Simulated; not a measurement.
# HfIr3: relaxation and properties, part 2 of 3

This session takes HfIr3 and sets out to find the equilibrium cell, see whether it has a gap, which orbitals make up the states near it and how charge is shared and compare with the cell as listed.

DFT PBE, scalar-relativistic, plane waves, PAW. The steps go on from the part before.

### Step 4. Relaxing cell and atoms

Input file input.yaml:

```yaml
crystal:
  lattice:
    - [3.9682363248, 0.0, 0.0]
    - [0.0, 3.9682363248, 0.0]
    - [0.0, 0.0, 3.9682363248]
  atoms:
    - { symbol: Hf, position: [0.0, 0.0, 0.0] }
    - { symbol: Ir, position: [0.0, 0.5, 0.5] }
    - { symbol: Ir, position: [0.5, 0.0, 0.5] }
    - { symbol: Ir, position: [0.5, 0.5, 0.0] }
basis:
  ecutwfc: 420
kpoints:
  mp_grid: { grid: [10, 10, 10] }
hamiltonian:
  xc: pbe
scf:
  occupations: { method: gaussian, width: 0.1 }
output:
  forces: true
  stress: true
  eigenvalues: true
  write_density: true
  write_potential: true
  elf: true
  volumetric_format: npy
relax:
  adjacent_minimum: "off"
  f_tol: 0.005
  max_steps: 80
  cell: { stress_tol: 0.05 }
```

Started as:

```sh
> dft run input.yaml --threads 1 --pin off --max-ram 2560MiB --backend cpu --events-out ev --progress --plain --runs-dir out
```

What it wrote:

```text
Warning: RAYON_NUM_THREADS=1 ignored (pool sized by the plan → 1); use --threads N
Engine: dft, aarch64-unknown-linux-gnu
Pseudopotentials: kind: paw
Pseudopotential: Hf, paw, valence charge 26, recommended cutoff 420 eV (normal), Hf.paw
Pseudopotential: Ir, paw, valence charge 17, recommended cutoff 420 eV (normal), Ir.paw
Functional definition: PBE
  parameter kappa = 0.804
  parameter beta = 0.06672455060314922
  exchange = pbe_x(kappa = kappa, mu = beta*pi^2/3)
  correlation = pbe_c(beta = beta)
Crystal: 4 atoms, lattice volume = 62.487 Å³
Basis set: ecut = 420 eV, 1213 PW (Γ), exchange–correlation on 54×54×54 points (8 copies of the dense FFT grid, shifted against one another)
Bands: 47, of which v1, the nominal top of the filled ones, is band 39 counted from 1 (38 counted from 0)
Symmetry: 48 space group operations
Space group: Pm-3m (ITA 221), of the structure as read, at distance tolerance 4.0e-5 Å
k-points: 56 of 1000
Non-local potential: Hf, projectors of the file, l = 0: 3, l = 1: 2, l = 2: 2, l = 3: 3
Non-local potential: Ir, projectors of the file, l = 0: 3, l = 1: 2, l = 2: 2, l = 3: 1
PAW form: soft (Blöchl's): semilocal exchange-correlation on the pseudo side does not see the compensation charge
PAW one-centre angular grid: Hf, 590 points (default); XC on 64 Gauss nodes
PAW one-centre angular grid: Ir, 590 points (default); XC on 64 Gauss nodes
Initial density: superposition of atomic densities (neutral atoms: chi_scale 0, normalization atom), corrected by the library's trained network
Initial wavefunctions: pseudopotential atomic-orbital guess
Functional: x = pbe(κ = 0.804, μ = 0.2195149727645171), c = pbe(β = 0.06672455060314922)
SCF iter   1: F=—  HF=-51530.375086 eV  |F-HF|=—  |Δ(HF+E_count)|=         —  Δρ=5.30e-3  dr2=5.58e-3  ethr=1.77e-3  ⟨swp⟩=5.1  Hψ=7947  notcnv=0
preconditioner: auto → Kerker (q_TF=auto, 2.825 Å⁻¹)  [metal: Δε(μ)=0.017 eV  Ē_g=12.426 eV  σ=0.100 eV  W_gap=0.09  n_scr=26 (ndim 8)  ℏωp=33.5 eV  f_vac=0.000  D(μ)=2.96/eV (n_scr^D=26)]
SCF iter   2: F=—  HF=-51530.377278 eV  |F-HF|=—  |Δ(HF+E_count)|=   2.19e-3  Δρ=2.66e-3  dr2=1.45e-3  ethr=7.25e-6  ⟨swp⟩=2.3  Hψ=4481  notcnv=0  defer=2
SCF iter   3: F=—  HF=-51530.377667 eV  |F-HF|=—  |Δ(HF+E_count)|=   3.89e-4  Δρ=5.20e-4  dr2=1.85e-4  ethr=1.88e-6  ⟨swp⟩=2.2  Hψ=4024  notcnv=0  defer=2
SCF iter   4: F=—  HF=-51530.377566 eV  |F-HF|=—  |Δ(HF+E_count)|=   1.01e-4  Δρ=2.93e-4  dr2=5.81e-5  ethr=2.40e-7  ⟨swp⟩=2.1  Hψ=4178  notcnv=0  defer=2
SCF iter   5: F=—  HF=-51530.377615 eV  |F-HF|=—  |Δ(HF+E_count)|=   4.97e-5  Δρ=6.14e-5  dr2=2.67e-6  ethr=7.54e-8  ⟨swp⟩=2.0  Hψ=4136  notcnv=0  defer=2
SCF iter   6: F=—  HF=-51530.377615 eV  |F-HF|=—  |Δ(HF+E_count)|=   1.66e-7  Δρ=1.75e-5  dr2=1.98e-7  ethr=3.47e-9  ⟨swp⟩=1.9  Hψ=2840  notcnv=0  defer=2
SCF iter   7: F=-51530.377615 eV  HF=-51530.377615 eV  |F-HF|=8.77e-9  |Δ(HF+E_count)|=   1.55e-9  Δρ=3.05e-6  dr2=9.13e-9  ethr=1.30e-10  ⟨swp⟩=10.6  Hψ=15692  notcnv=0
SCF 1 converged in 7 iterations: F = -51530.377615 eV  dr2 = 9.13e-9
relax step   1: F+E_penalty+E_count = -51530.37761523 eV  Δ(F+E_penalty+E_count) = +0.000e0 eV  max|allowed force component| = 3.859e-29 eV/Å  Δτ_max = 0.0000 Å  P = -0.095 GPa  Ω = 62.487 Å³  (7 SCF iters, dr2 threshold 1.00e-7 eV, accepted)
Crystal: 4 atoms, lattice volume = 62.413 Å³
Initial density: handed on by an earlier stage of this run
Initial wavefunctions: those handed on with the density
iter 1 solved again at ethr=9.73e-8 eV; its pass at ethr=3.10e-3 eV (dr2=7.49e-5 eV) is discarded
SCF iter   1: F=—  HF=-51530.377577 eV  |F-HF|=—  |Δ(HF+E_count)|=         —  Δρ=2.30e-4  dr2=7.86e-5  ethr=9.73e-8  ⟨swp⟩=2.9  Hψ=10533  notcnv=0
preconditioner: auto → Kerker (q_TF=auto, 2.825 Å⁻¹)  [metal: Δε(μ)=0.004 eV  Ē_g=12.427 eV  σ=0.100 eV  W_gap=0.02  n_scr=26 (ndim 8)  ℏωp=33.6 eV  f_vac=0.000  D(μ)=2.99/eV (n_scr^D=26)]
SCF iter   2: F=—  HF=-51530.377630 eV  |F-HF|=—  |Δ(HF+E_count)|=   5.32e-5  Δρ=1.35e-4  dr2=2.99e-5  ethr=9.73e-8  ⟨swp⟩=1.0  Hψ=2632  notcnv=0
SCF iter   3: F=—  HF=-51530.377623 eV  |F-HF|=—  |Δ(HF+E_count)|=   6.83e-6  Δρ=3.33e-5  dr2=1.51e-6  ethr=3.88e-8  ⟨swp⟩=2.0  Hψ=3196  notcnv=0
SCF iter   4: F=—  HF=-51530.377620 eV  |F-HF|=—  |Δ(HF+E_count)|=   3.11e-6  Δρ=2.02e-5  dr2=3.43e-7  ethr=1.96e-9  ⟨swp⟩=2.0  Hψ=4372  notcnv=0
iter 5 did not close the SCF: its close was put off for the readings that it lacked (scf_convergence_deferred on its scf_iter line)
SCF iter   5: F=-51530.377620 eV  HF=-51530.377620 eV  |F-HF|=5.65e-9  |Δ(HF+E_count)|=   6.73e-8  Δρ=5.98e-6  dr2=1.37e-8  ethr=4.45e-10  ⟨swp⟩=2.0  Hψ=4591  notcnv=0
SCF iter   6: F=-51530.377620 eV  HF=-51530.377620 eV  |F-HF|=3.49e-10  |Δ(HF+E_count)|=   3.23e-9  Δρ=9.08e-7  dr2=6.27e-10  ethr=1.77e-11  ⟨swp⟩=4.5  Hψ=13542  notcnv=0
SCF 2 converged in 6 iterations: F = -51530.377620 eV  dr2 = 6.27e-10
relax step   2: F+E_penalty+E_count = -51530.37761987 eV  Δ(F+E_penalty+E_count) = -4.642e-6 eV  max|allowed force component| = 1.841e-29 eV/Å  Δτ_max = 0.0000 Å  P = +0.237 GPa  Ω = 62.413 Å³  energy of the carried Pulay correction = +3.766e-5 eV  (6 SCF iters, dr2 threshold 2.26e-8 eV, rejected (line search))
Crystal: 4 atoms, lattice volume = 62.466 Å³
iter 1 solved again at ethr=4.79e-8 eV; its pass at ethr=3.10e-3 eV (dr2=3.69e-5 eV) is discarded
SCF iter   1: F=—  HF=-51530.377578 eV  |F-HF|=—  |Δ(HF+E_count)|=         —  Δρ=1.63e-4  dr2=3.89e-5  ethr=4.79e-8  ⟨swp⟩=2.9  Hψ=10468  notcnv=0
preconditioner: auto → Kerker (q_TF=auto, 2.825 Å⁻¹)  [metal: Δε(μ)=0.003 eV  Ē_g=12.421 eV  σ=0.100 eV  W_gap=0.02  n_scr=26 (ndim 8)  ℏωp=33.6 eV  f_vac=0.000  D(μ)=2.98/eV (n_scr^D=26)]
SCF iter   2: F=—  HF=-51530.377632 eV  |F-HF|=—  |Δ(HF+E_count)|=   5.41e-5  Δρ=9.50e-5  dr2=1.48e-5  ethr=4.79e-8  ⟨swp⟩=1.0  Hψ=2632  notcnv=0
SCF iter   3: F=—  HF=-51530.377631 eV  |F-HF|=—  |Δ(HF+E_count)|=   1.35e-6  Δρ=2.36e-5  dr2=7.48e-7  ethr=1.92e-8  ⟨swp⟩=2.0  Hψ=3215  notcnv=0
SCF iter   4: F=—  HF=-51530.377632 eV  |F-HF|=—  |Δ(HF+E_count)|=   1.89e-6  Δρ=1.44e-5  dr2=1.70e-7  ethr=9.71e-10  ⟨swp⟩=2.0  Hψ=4376  notcnv=0
SCF iter   5: F=—  HF=-51530.377632 eV  |F-HF|=—  |Δ(HF+E_count)|=   3.36e-8  Δρ=4.07e-6  dr2=6.63e-9  ethr=2.21e-10  ⟨swp⟩=2.0  Hψ=4595  notcnv=0
SCF iter   6: F=—  HF=-51530.377632 eV  |F-HF|=—  |Δ(HF+E_count)|=   1.53e-9  Δρ=6.08e-7  dr2=2.30e-10  ethr=8.61e-12  ⟨swp⟩=1.6  Hψ=3320  notcnv=0
SCF iter   7: F=—  HF=-51530.377632 eV  |F-HF|=—  |Δ(HF+E_count)|=  1.02e-10  Δρ=2.48e-7  dr2=4.41e-11  ethr=1.00e-12  ⟨swp⟩=5.9  Hψ=11439  notcnv=0
SCF iter   8: F=-51530.377632 eV  HF=-51530.377632 eV  |F-HF|=1.46e-11  |Δ(HF+E_count)|=  1.46e-11  Δρ=7.33e-8  dr2=4.08e-12  ethr=1.00e-12  ⟨swp⟩=5.1  Hψ=10465  notcnv=0
SCF 3 converged in 8 iterations: F = -51530.377632 eV  dr2 = 4.08e-12
relax step   3: F+E_penalty+E_count = -51530.37763238 eV  Δ(F+E_penalty+E_count) = -1.715e-5 eV  max|allowed force component| = 2.919e-29 eV/Å  Δτ_max = 0.0000 Å  P = -0.000 GPa  Ω = 62.466 Å³  energy of the carried Pulay correction = +1.080e-5 eV  (8 SCF iters, accepted)
Initial wavefunctions: pseudopotential atomic-orbital guess (no wavefunctions were taken with the density)
iter 1 solved again at ethr=1.46e-8 eV; its pass at ethr=3.10e-3 eV (dr2=1.13e-5 eV) is discarded
SCF iter   1: F=—  HF=-51530.377563 eV  |F-HF|=—  |Δ(HF+E_count)|=         —  Δρ=1.86e-6  dr2=3.54e-10  ethr=1.46e-8  ⟨swp⟩=3.6  Hψ=15421  notcnv=0
eigensolver tolerance schedule: the retry pair's looser diagonalisation over-reported the residual by 31812.96 of it (diagonalisation noise at 0.18 of the residual, at the tolerance the schedule requests for it); recorded, not acted on — ethr = c·dr2/N_el stays at c = 1.0e-1
preconditioner: auto → Kerker (q_TF=auto, 2.825 Å⁻¹)  [metal: Δε(μ)=0.003 eV  Ē_g=12.422 eV  σ=0.100 eV  W_gap=0.02  n_scr=26 (ndim 8)  ℏωp=33.6 eV  f_vac=0.000  D(μ)=2.99/eV (n_scr^D=26)]
SCF iter   2: F=—  HF=-51530.377617 eV  |F-HF|=—  |Δ(HF+E_count)|=   5.42e-5  Δρ=8.94e-7  dr2=1.38e-10  ethr=1.00e-12  ⟨swp⟩=3.2  Hψ=6627  notcnv=0
SCF iter   3: F=—  HF=-51530.377617 eV  |F-HF|=—  |Δ(HF+E_count)|=  2.18e-11  Δρ=5.47e-7  dr2=4.13e-11  ethr=1.00e-12  ⟨swp⟩=2.0  Hψ=3024  notcnv=0
iter 4 did not close the SCF: its close was put off for the readings that it lacked (scf_convergence_deferred on its scf_iter line)
SCF iter   4: F=-51530.377617 eV  HF=-51530.377617 eV  |F-HF|=2.18e-11  |Δ(HF+E_count)|=  2.91e-11  Δρ=9.96e-8  dr2=1.92e-12  ethr=1.00e-12  ⟨swp⟩=1.0  Hψ=2632  notcnv=0
iter 5 did not close the SCF: its close was put off for the readings that it lacked (scf_convergence_deferred on its scf_iter line)
SCF iter   5: F=-51530.377617 eV  HF=-51530.377617 eV  |F-HF|=1.46e-11  |Δ(HF+E_count)|=    0.00e0  Δρ=3.88e-8  dr2=3.41e-13  ethr=1.00e-12  ⟨swp⟩=1.0  Hψ=2632  notcnv=0
iter 6 did not close the SCF: its close was put off for the readings that it lacked (scf_convergence_deferred on its scf_iter line)
SCF iter   6: F=-51530.377617 eV  HF=-51530.377617 eV  |F-HF|=1.46e-11  |Δ(HF+E_count)|=  2.18e-11  Δρ=6.43e-9  dr2=2.51e-14  ethr=1.00e-12  ⟨swp⟩=1.0  Hψ=2632  notcnv=0
iter 7 did not close the SCF: its close was put off for the readings that it lacked (scf_convergence_deferred on its scf_iter line)
SCF iter   7: F=-51530.377617 eV  HF=-51530.377617 eV  |F-HF|=0.00e0  |Δ(HF+E_count)|=    0.00e0  Δρ=3.83e-9  dr2=7.32e-15  ethr=1.00e-12  ⟨swp⟩=1.0  Hψ=2632  notcnv=0
SCF iter   8: F=-51530.377617 eV  HF=-51530.377617 eV  |F-HF|=7.28e-12  |Δ(HF+E_count)|=    0.00e0  Δρ=1.12e-9  dr2=5.00e-16  ethr=1.00e-12  ⟨swp⟩=3.0  Hψ=7880  notcnv=0
SCF 4 converged in 8 iterations: F = -51530.377617 eV  dr2 = 5.00e-16
relax step   4: F+E_penalty+E_count = -51530.37761715 eV  Δ(F+E_penalty+E_count) = +1.523e-5 eV  max|allowed force component| = 2.327e-29 eV/Å  Δτ_max = 0.0000 Å  P = +0.000 GPa  Ω = 62.466 Å³  stress off target by 3.79e-4 GPa  SCF on the basis re-selected at this cell (its energy is not comparable with the rows above)  (8 SCF iters)
basis re-selected at this cell: Δ(F+E_penalty+E_count) = +1.523e-5 eV, ΔP = +0.000 GPa vs the last step (what re-selecting the basis moved, of the pressure what is left beyond the Pulay correction that the steps carried, after the strain that the cell walked since its last selection, with what the two solves' SCF thresholds leave and, on support functions, any second-order correction that the steps lacked; it is no measure of the basis error at this ecutwfc). This SCF's stress stands 3.79e-4 GPa from its target on what of the cell is left free (relax.cell.stress_tol is 5.00e-2 GPa) and its largest allowed force component is 2.33e-29 eV/Å (relax.f_tol is 5.00e-3 eV/Å): within both
SCF converged after 8 iterations
Free energy (F): -51530.377617 eV
Harris-Foulkes:  -51530.377617 eV  (|F-HF|=7.28e-12)
Internal energy: -51530.362672 eV  (E = F + TS)
E sigma→0 (E₀):  -51530.370145 eV
Entropy (-TS):   -0.014945 eV (-3.736 meV/atom)
Fermi energy:    23.913943 eV
--- Per-component energies (eV) ---
  E_band       = -142.134336
  E_kinetic    = 2292.947514
  E_local      = -8060.999686  (includes V_loc(G=0)·N_el)
  E_nonlocal   = -1025.214909
  E_hartree    = 3547.136966
  E_xc         = -1105.387193
  E_vxc        = -1168.327703  (∫ρ·V_xc dr)
  E_paw        = -34598.626153  (= ΣΔE_a)
  E_vpaw       = 725.186305  (= ΣTr[D̂ρ^β])
  E_aug_tail   = 0.000210  (compensation charges beyond the density's cutoff)
  E_ewald      = -12580.219422
  E_smearing   = -0.014945  (= −TS)
  E_closure    = -0.000000  (closes the sum)
  Σ components = -51530.377617   (vs F -51530.377617, Δ=0.00e0)
--- Forces (eV/Å), atoms counted from 1 ---
  atom   1  Hf    -0.00000000    -0.00000000     0.00000000
  atom   2  Ir    -0.00000000    -0.00000000    -0.00000000
  atom   3  Ir     0.00000000     0.00000000    -0.00000000
  atom   4  Ir     0.00000000    -0.00000000     0.00000000
  max |Σ_I F_I| component: 6.84e-29 eV/Å
--- Stress (GPa, compression-positive) ---
        0.000379       0.000000       0.000000
        0.000000       0.000379       0.000000
        0.000000       0.000000       0.000379
  P = ⅓ Tr σ = 0.0004 GPa (0.004 kbar)
--- Band table (eV; the first three rows and the last of 56) ---
  k-point 0: bands = ["-67.9537", "-67.9122", "-67.9122", "-37.3084", "-25.0166", "-25.0166", "-25.0166", "-24.7616", "-24.7616", "-24.7616", "-24.6394", "-24.6394", "-24.6394", "-6.0248", "-6.0248", "-6.0248", "12.7598", "12.7598", "12.7598", "12.7645", "12.7645", "12.7645", "12.7697", "14.6096", "17.7952", "17.8165", "17.8165", "18.4117", "18.4117", "18.4117", "21.7472", "21.7472", "21.7472", "23.9163", "23.9163", "25.1840", "25.7436", "25.7436", "25.7436", "26.7549", "26.7549", "26.7549", "28.5665", "28.5665", "30.4633", "30.4633", "30.4633"]
  k-point 1: bands = ["-67.9528", "-67.9131", "-67.9122", "-37.3085", "-25.0114", "-25.0114", "-25.0077", "-24.7631", "-24.7631", "-24.7621", "-24.6489", "-24.6432", "-24.6432", "-6.0328", "-6.0263", "-6.0263", "12.7584", "12.7593", "12.7593", "12.7627", "12.7644", "12.7644", "12.7689", "14.7547", "17.8659", "17.9102", "17.9337", "18.4689", "18.5060", "18.5060", "21.6495", "21.8093", "21.8093", "23.7913", "23.9333", "25.0035", "25.0035", "25.0438", "25.7440", "26.0303", "27.1903", "27.1903", "28.4688", "28.6461", "30.4362", "30.4832", "30.4832"]
  k-point 2: bands = ["-67.9503", "-67.9157", "-67.9122", "-37.3086", "-24.9967", "-24.9967", "-24.9818", "-24.7681", "-24.7681", "-24.7633", "-24.6764", "-24.6531", "-24.6531", "-6.0538", "-6.0302", "-6.0302", "12.7548", "12.7581", "12.7581", "12.7584", "12.7642", "12.7642", "12.7669", "15.1782", "18.0201", "18.1999", "18.2718", "18.6356", "18.7858", "18.7858", "21.3788", "21.9752", "21.9752", "23.4354", "23.9032", "23.9032", "23.9617", "24.6414", "24.6430", "25.7452", "27.2188", "27.2188", "28.2050", "28.4037", "30.3719", "30.9527", "30.9527"]
  k-point 55: bands = ["-67.9259", "-67.9259", "-67.9259", "-37.3063", "-25.1549", "-24.9611", "-24.9611", "-24.9611", "-24.6775", "-24.6775", "-24.6309", "-24.6309", "-24.6309", "-6.0551", "-6.0551", "-6.0551", "12.7596", "12.7596", "12.7596", "12.7638", "12.7638", "12.7638", "12.7656", "17.5129", "17.5129", "17.5129", "17.9993", "20.9376", "20.9376", "20.9376", "21.6863", "21.6863", "21.6863", "22.3222", "22.3222", "23.8453", "24.6987", "24.6987", "24.6987", "25.2322", "25.2322", "25.2322", "27.7170", "27.7170", "27.7170", "29.4968", "29.4968"]
--- Relaxed structure (3 steps of the walk, 2 accepted, 1 SCFs on fresh bases) ---
  F+E_penalty+E_count = -51530.37761715 eV   max|allowed force component| = 2.327e-29 eV/Å   (the final SCF, on the basis selected at the relaxed cell)
  cell:  # Å, volume = 62.4660 Å³
    - [3.9677825499811354, 2.5679065925163143e-34, 0.0]
    - [2.5679065925163143e-34, 3.9677825499811354, 0.0]
    - [0.0, 0.0, 3.9677825499811354]
  atoms:
    - { symbol: Hf, position: [-1.0144405959062294e-46, -1.5230977785560957e-48, 1.1495077574008265e-49] }
    - { symbol: Ir, position: [2.177768685783121e-47, 0.49999999999999994, 0.49999999999999994] }
    - { symbol: Ir, position: [0.49999999999999994, -4.7468301251237395e-48, 0.49999999999999994] }
    - { symbol: Ir, position: [0.49999999999999994, 0.49999999999999994, -1.72426163610124e-48] }
```

Run time: 44 s. Hardware: 1 thread of Arm Neoverse V1, shared host; peak memory 0.41 GiB.

Step by step:

| step | E - E(step 1) (eV/cell) | largest force component (eV/Å) | pressure (GPa) | volume (Å³) |
| --- | --- | --- | --- | --- |
| 1 | 0.0000 | 0.0000 | -0.10 | 62.49 |
| 2 | 0.0000 | 0.0000 | 0.24 | 62.41 |
| 3 | 0.0000 | 0.0000 | 0.00 | 62.47 |
| 4 | 0.0000 | 0.0000 | 0.00 | 62.47 |

Step 1 is the start. Step 4 repeats the geometry before it on a plane-wave basis chosen anew for that cell, so its energy need not be comparable with the rows above. Step 2 was tried and not accepted.

|  | before | after | change |
| --- | --- | --- | --- |
| a (Å) | 3.968 | 3.968 | 0.0 % |
| b (Å) | 3.968 | 3.968 | 0.0 % |
| c (Å) | 3.968 | 3.968 | 0.0 % |
| volume (Å³/atom) | 15.62 | 15.62 | 0.0 % |
| shortest distance (Å) | 2.806 | 2.806 | 0.0 % |
| space group (0.01 Å) | Pm-3m | Pm-3m | same |

The run keeps the 48 symmetry operations of the start, so it could not have lowered the symmetry.

Density in a lattice plane of the grid's cell (edges 3.97 and 3.97 Å, at 1.000 of the third edge), which holds Hf and Ir.

Ten even steps from '0' (0.17 e/Å³) to '9' (35.53 e/Å³):
```
875310000000000000001357
543100000000000000000134
211000000000000000000011
000000000000000000000000
000000000000000000000000
000000000000000000000000
000000000001110000000000
000000000112221100000000
000000000122222100000000
000000001122222110000000
000000000122222100000000
000000000112221100000000
000000000001110000000000
000000000000000000000000
000000000000000000000000
000000000000000000000000
211000000000000000000011
543100000000000000000134
875310000000000000001357
986310000000000000001368
```
Columns run along the first of these edges and rows up along the second, over one cell in 24 and 20 even steps from the bottom left corner. Atoms in the plane (fractional): Hf at (1.00, 0.00), Ir at (0.50, 0.50).

ELF in the same plane.

Ten even steps from ' ' (0.09) to '@' (0.85):
```
@@@@@@@@##==..    ....::::::....    ..==##@@@@@@
@@@@@@%%**--      ..::::::::::..      --**%%@@@@
@@@@%%**==..  ..::::::::::::::::::..  ..==**%%@@
**++==--..  ..::----::::::::::----::..  ..--==++
......    ..::----------------------::..    ....
        ..::----====++++++++++====----::..      
    ....::----==++**##########**++==----::....  
......::::----==**##%%######%%##**==----::::....
....::::::::--++**####++==++####**++--::::::::..
..::::::::::--++**##**==::==**##**++--::::::::::
....::::::::--++**####++==++####**++--::::::::..
......::::----==**##%%######%%##**==----::::....
    ....::----==++**##########**++==----::....  
        ..::----====++++++++++====----::..      
......    ..::----------------------::..    ....
**++==--..  ..::----::::::::::----::..  ..--==++
@@@@%%**==..  ..::::::::::::::::::..  ..==**%%@@
@@@@@@%%**--      ..::::::::::..      --**%%@@@@
@@@@@@@@##==..    ....::::::....    ..==##@@@@@@
%%@@@@@@%%++..      ..........      ..++%%@@@@@@
```
Columns run along the first of these edges and rows up along the second, over one cell in 24 and 20 even steps from the bottom left corner. Atoms in the plane (fractional): Hf at (1.00, 0.00), Ir at (0.50, 0.50).

Both are smooth fields of the valence electrons: close to the nuclei they are not physical.

[end of part 2 of 3]
